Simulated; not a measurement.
# BaAlGeH: response to strain, part 2 of 2

Aim: deform BaAlGeH (equal xx and yy strain of +2 %) and compute stress, forces and field gradients with LAPW, PAW and all-electron datasets made for the crystal.

DFT PBEsol; a database cell (COD). «Crystal datasets» are all-electron PAW datasets made for this crystal.

## (5) Datasets made for this crystal

input.yaml

```yaml
crystal:
  lattice:
    - [4.4317359982, 0.0, 0.0]
    - [-2.2158679991, 3.8379959573, 0.0]
    - [0.0, 0.0, 5.21606]
  atoms:
    - { symbol: Ba, position: [0.0, 0.0, 0.0] }
    - { symbol: Al, position: [0.6666666667, 0.3333333333, 0.5395] }
    - { symbol: Ge, position: [0.3333333333, 0.6666666667, 0.4551] }
    - { symbol: H, position: [0.6666666667, 0.3333333333, 0.8703] }
kpoints:
  mp_grid: { grid: [8, 8, 6] }
scf:
  occupations: { method: fermi_dirac, width: 0.02 }
hamiltonian:
  xc: pbesol
  pseudopotentials: { kind: all_electron, datasets: crystal }
output:
  forces: true
  stress: true
  eigenvalues: true
  efg: { contact_densities: true }
```

Run with:

```bash
$ dft run input.yaml --threads 1 --pin off --max-ram 4096MiB --backend cpu --events-out ev --progress --plain --runs-dir out
```

What it wrote:

```text
hamiltonian.pseudopotentials.datasets: crystal makes datasets for this crystal and solves the spheres of its atoms anew in each pass: cutoff 260.0 eV, the density's 1560.0 eV; for an error of 0.50 meV an atom under PBE, 2.0 meV for the cell; an energy difference from a run of another recipe may be off by several times the error for the cell, under r2SCAN by more, where some 0.1 meV an atom stays at smaller errors; H in spheres of 0.751 Å, 1 of its electrons in bands; Al in spheres of 0.968 Å, 3 of its electrons in bands, 8 on its site; Ge in spheres of 1.376 Å, 14 of its electrons in bands; Ba in spheres of 1.376 Å, 10 of its electrons in bands; only band paths and densities of states list, in semicore columns, the levels of the semicore shells that are solved separately: 2s of Al, 2p of Al
Ba: output.efg is read without spin–orbit coupling, which moves field gradients at and beside such atoms by some per cent and up to a factor of two; PAW files take it under magnetization.noncollinear and magnetization.spin_orbit
Engine: dft
Pseudopotentials: kind: all_electron
Pseudopotential: Ba, paw, valence charge 10, recommended cutoff 260 eV (normal), Koelling and Harmon's equation, gaussian nucleus
Pseudopotential: Al, paw, valence charge 11, recommended cutoff 260 eV (normal), Koelling and Harmon's equation, gaussian nucleus
Pseudopotential: Ge, paw, valence charge 14, recommended cutoff 260 eV (normal), Koelling and Harmon's equation, gaussian nucleus
Pseudopotential: H, paw, valence charge 1, recommended cutoff 260 eV (normal), Koelling and Harmon's equation, gaussian nucleus
Functional definition: PBEsol
  exchange = pbesol_x
  correlation = pbesol_c
Crystal: 4 atoms, lattice volume = 88.720 Å³
Basis set: ecut = 260 eV, 811 PW (Γ), exchange–correlation on 60×60×72 points (8 copies of the dense FFT grid, shifted against one another)
Bands: 18, of which v1, the nominal top of the filled ones, is band 14 counted from 1 (13 counted from 0)
Symmetry: 6 space group operations
Space group: P3m1 (ITA 156), of the structure as read, at distance tolerance 4.5e-5 Å
k-points: 50 of 384 (time reversal used)
Non-local potential: Ba, projectors of the file, l = 0: 2, l = 1: 2, l = 2: 2, l = 3: 2
Non-local potential: Al, projectors of the file, l = 0: 1, l = 1: 1
Non-local potential: Ge, projectors of the file, l = 0: 1, l = 1: 1, l = 2: 2
Non-local potential: H, projectors of the file, l = 0: 1, l = 1: 1
PAW form: soft (Blöchl's): semilocal exchange-correlation on the pseudo side does not see the compensation charge
PAW one-centre angular grid: Ba, 194 points (default); XC on its mesh's 1851 points in the sphere
PAW one-centre angular grid: Al, 110 points (default); XC on its mesh's 1887 points in the sphere
PAW one-centre angular grid: Ge, 590 points (default); XC on its mesh's 1911 points in the sphere
PAW one-centre angular grid: H, 110 points (default); XC on its mesh's 2063 points in the sphere
Initial density: superposition of atomic densities (neutral atoms: chi_scale 0, normalization atom)
Initial wavefunctions: pseudopotential atomic-orbital guess
Functional: x = pbesol(κ = 0.804, μ = 0.12345679012345678), c = pbesol(β = 0.046)
iter 1 solved again at ethr=5.43e-3 eV; its pass at ethr=1.00e-1 eV (dr2=1.52e0 eV) is discarded
SCF iter   1: F=—  HF=-284973.059505 eV  |F-HF|=—  |Δ(HF+E_count)|=         —  Δρ=3.82e-2  dr2=1.54e0  ethr=5.43e-3  ⟨swp⟩=4.3  Hψ=4990  notcnv=0
preconditioner: auto → Resta (q_TF=auto, 2.251 Å⁻¹)  ε∞=3.5  [insulator: Δε(μ)=1.057 eV  Ē_g=9.950 eV  σ=0.020 eV  W_gap=1.00  n_scr=20 (ndim 8)  ℏωp=15.8 eV  f_vac=0.000  D(μ)=0.00/eV (n_scr^D=0)  ε∞_Penn≈3.5]
SCF iter   2: F=—  HF=-284972.720993 eV  |F-HF|=—  |Δ(HF+E_count)|=   3.39e-1  Δρ=1.84e-2  dr2=3.77e-1  ethr=5.43e-3  ⟨swp⟩=3.1  Hψ=1926  notcnv=0  defer=1
iter 3 solved again at ethr=2.49e-5 eV; its pass at ethr=1.35e-3 eV (dr2=6.96e-3 eV) is discarded
SCF iter   3: F=—  HF=-284972.633454 eV  |F-HF|=—  |Δ(HF+E_count)|=   8.75e-2  Δρ=3.14e-3  dr2=7.12e-3  ethr=2.49e-5  ⟨swp⟩=4.9  Hψ=4958  notcnv=0  defer=42
SCF iter   4: F=—  HF=-284972.634102 eV  |F-HF|=—  |Δ(HF+E_count)|=   6.49e-4  Δρ=1.46e-3  dr2=1.67e-3  ethr=2.49e-5  ⟨swp⟩=2.7  Hψ=1828  notcnv=0  defer=24
SCF iter   5: F=—  HF=-284972.634275 eV  |F-HF|=—  |Δ(HF+E_count)|=   1.73e-4  Δρ=6.70e-4  dr2=4.16e-4  ethr=5.96e-6  ⟨swp⟩=2.4  Hψ=1934  notcnv=0  defer=20
SCF iter   6: F=—  HF=-284972.634379 eV  |F-HF|=—  |Δ(HF+E_count)|=   1.04e-4  Δρ=2.30e-4  dr2=5.58e-5  ethr=1.49e-6  ⟨swp⟩=2.2  Hψ=1638  notcnv=0  defer=6
SCF iter   7: F=—  HF=-284972.634401 eV  |F-HF|=—  |Δ(HF+E_count)|=   2.21e-5  Δρ=8.92e-5  dr2=8.25e-6  ethr=1.99e-7  ⟨swp⟩=3.1  Hψ=1820  notcnv=0  defer=4
SCF iter   8: F=—  HF=-284972.634404 eV  |F-HF|=—  |Δ(HF+E_count)|=   2.96e-6  Δρ=1.48e-5  dr2=2.74e-7  ethr=2.95e-8  ⟨swp⟩=3.1  Hψ=1789  notcnv=0  defer=4
SCF iter   9: F=-284972.634404 eV  HF=-284972.634404 eV  |F-HF|=5.88e-9  |Δ(HF+E_count)|=   1.23e-7  Δρ=3.61e-6  dr2=1.70e-8  ethr=9.77e-10  ⟨swp⟩=4.0  Hψ=2197  notcnv=0  defer=2
SCF 1 converged in 9 iterations: F = -284972.634404 eV  dr2 = 1.70e-8
  Residual-converged pass: ⟨swp⟩=4.3  Hψ=2936  notcnv=0  max |occ|·‖R‖ = 6.5e-6 eV (tolerance 6.7e-6 eV)  dr2=1.73e-8  dr2_onsite=1.50e-8  max |Δocc| = 3.6e-13
SCF converged after 9 iterations
Free energy (F): -284972.634404 eV
Harris-Foulkes:  -284972.634404 eV  (|F-HF|=5.88e-9)
Internal energy: -284972.634404 eV  (E = F + TS)
E sigma→0 (E₀):  -284972.634404 eV
Past the cutoff: the bands carry plane waves up to 1.75 times it, of which those up to 1.5 times it add -0.000269 eV an atom, each by itself; the spheres take 0.000153 eV an atom off the energy for waves past 1.75 times it
By the cutoff:   a pressure is off by up to 0.005 GPa (1.2 times the spheres' own share and the shells' term, over an atom's volume, and 0.004 GPa: a bound that held against runs at twice the plane waves)
Past the cutoffs: a stress includes 0.0017 GPa for waves and charges beyond them, in addition to the slope of what the spheres take
In the spheres:  the bands' charges fall short by 2.2e-7 e at most (sound up to 1e-3), those of shells solved beside the bands by 1.9e-7 e (sound up to 5e-4)
Fermi energy:    9.499776 eV
--- Per-component energies (eV) ---
  The terms above E_closure are by the made datasets' own strengths, without shells solved beside the bands.
--- Forces (eV/Å), atoms counted from 1 ---
  atom   1  Ba     0.00000000    -0.00000000     0.01364009
  atom   2  Al     0.00000000    -0.00000000    -0.10176662
  atom   3  Ge     0.00000000     0.00000000    -0.06185550
  atom   4  H     -0.00000000     0.00000000     0.14998268
  max |Σ_I F_I| component: 6.48e-7 eV/Å
--- Stress (GPa, compression-positive) ---
       -3.734885       0.000000      -0.000000
        0.000000      -3.734885      -0.000000
        0.000000      -0.000000      -1.992622
  P = ⅓ Tr σ = -3.1541 GPa (-31.541 kbar)
  It holds what live shells' own plane waves past their cutoff add
--- PAW observables at the nuclei: V_zz in 10²¹ V/m², potentials from the cell's mean, atoms counted from 1 ---
  atom   1  Ba V_zz =    +3.748093   η = 0.0000   by run symmetry: allowed
            electrostatic potential = -9619.608534 V   contact ρ = 2062255.953007 e/Å³
  atom   2  Al V_zz =    +0.278334   η = 0.0000   by run symmetry: allowed
            electrostatic potential = -1227.850086 V   contact ρ = 10049.951647 e/Å³
  atom   3  Ge V_zz =    -4.782908   η = 0.0000   by run symmetry: allowed
            electrostatic potential = -4320.337175 V   contact ρ = 209915.155854 e/Å³
  atom   4  H  V_zz =    +0.506186   η = 0.0000   by run symmetry: allowed
            electrostatic potential = -43.408756 V   contact ρ = 2.766233 e/Å³
--- Band table (eV; the first three rows and the last of 50) ---
  k-point 0: bands = ["-18.1130", "-14.1710", "-14.1710", "-14.1312", "-14.1312", "-14.1261", "-3.4631", "-3.1490", "-3.1490", "0.0952", "4.9303", "8.4978", "8.7147", "8.7147", "10.0710", "12.3163"]
  k-point 1: bands = ["-18.1122", "-14.1710", "-14.1710", "-14.1312", "-14.1312", "-14.1260", "-3.5304", "-3.1469", "-3.1469", "0.2710", "4.7105", "8.6192", "8.7896", "8.7896", "10.1731", "11.7842"]
  k-point 2: bands = ["-18.1107", "-14.1710", "-14.1710", "-14.1312", "-14.1312", "-14.1259", "-3.6539", "-3.1428", "-3.1428", "0.6476", "4.2522", "8.9210", "8.9639", "8.9639", "10.3091", "11.2233"]
  k-point 49: bands = ["-18.0702", "-14.1705", "-14.1693", "-14.1319", "-14.1312", "-14.1242", "-3.5988", "-3.4327", "-3.4163", "1.6204", "3.4954", "6.1761", "7.0970", "8.6762", "12.3162", "12.4250"]
```

Wall time 14 s (1 thread of Intel Xeon 6975P-C (Granite Rapids), shared host); peak memory 0.98 GiB.

Result: pressure -3.15 GPa; gap on the k mesh 0.77 eV; largest force 0.150 eV/Å; Vzz Ba1 3.75 (η = 0.00), Al2 0.28 (η = 0.00), Ge3 -4.78 (η = 0.00), H4 0.51 (η = 0.00) (10²¹ V/m²).

## (6) Stress and forces compared

Stress (GPa, compression positive):

```csv
method,xx,yy,zz,yz,xz,xy
LAPW,-3.73,-3.73,-1.99,0.00,0.00,0.00
PAW,-3.73,-3.73,-1.99,0.00,0.00,0.00
crystal datasets,-3.73,-3.73,-1.99,0.00,0.00,0.00
```

Forces (eV/Å):

```csv
atom,LAPW x,LAPW y,LAPW z,PAW x,PAW y,PAW z,crystal datasets x,crystal datasets y,crystal datasets z
Ba1,0.000,0.000,0.014,0.000,0.000,0.013,0.000,0.000,0.014
Al2,0.000,0.000,-0.102,0.000,0.000,-0.105,0.000,0.000,-0.102
Ge3,0.000,0.000,-0.062,0.000,0.000,-0.061,0.000,0.000,-0.062
H4,0.000,0.000,0.150,0.000,0.000,0.153,0.000,0.000,0.150
```

```
          method  pressure (GPa)  gap on the k mesh (eV)  largest force (eV/Å)  Vzz Ba1 (10²¹ V/m²)  Vzz Al2 (10²¹ V/m²)  Vzz Ge3 (10²¹ V/m²)  SCF cycles, by the record's count
            LAPW           -3.15                    0.77                 0.150                    –                    –                    –                                  9
             PAW           -3.15                    0.77                 0.153                 3.72                 0.24                -4.76                                  7
crystal datasets           -3.15                    0.77                 0.150                 3.75                 0.28                -4.78                                  9
```

## (7) Outcome

This closing draws on all 2 parts.

```
                                 quantity                                              value
                                 pressure  LAPW -3.15, PAW -3.15, crystal datasets -3.15 GPa
largest shear or deviatoric stress (LAPW)                                           1.16 GPa
```

In words: The largest part of the stress beyond the pressure is 1.16 GPa in size, in the zz component; the atoms are carried along and not relaxed. No run of the undeformed cell stands beside it, so pressure and stress hold what the given cell had before the change, as far as its symmetry allows. PAW: stress within 0.01 GPa of LAPW, forces within 4 meV/Å. Crystal datasets: stress within 0.01 GPa of LAPW, forces within 1 meV/Å. Spin-orbit coupling is left out, though the cell holds Ba; in elements this heavy it can shift bands and gaps by tenths of an eV.

These are semilocal Kohn-Sham gaps, which aren't the measured quantity. Such gaps usually fall short of the measured ones.
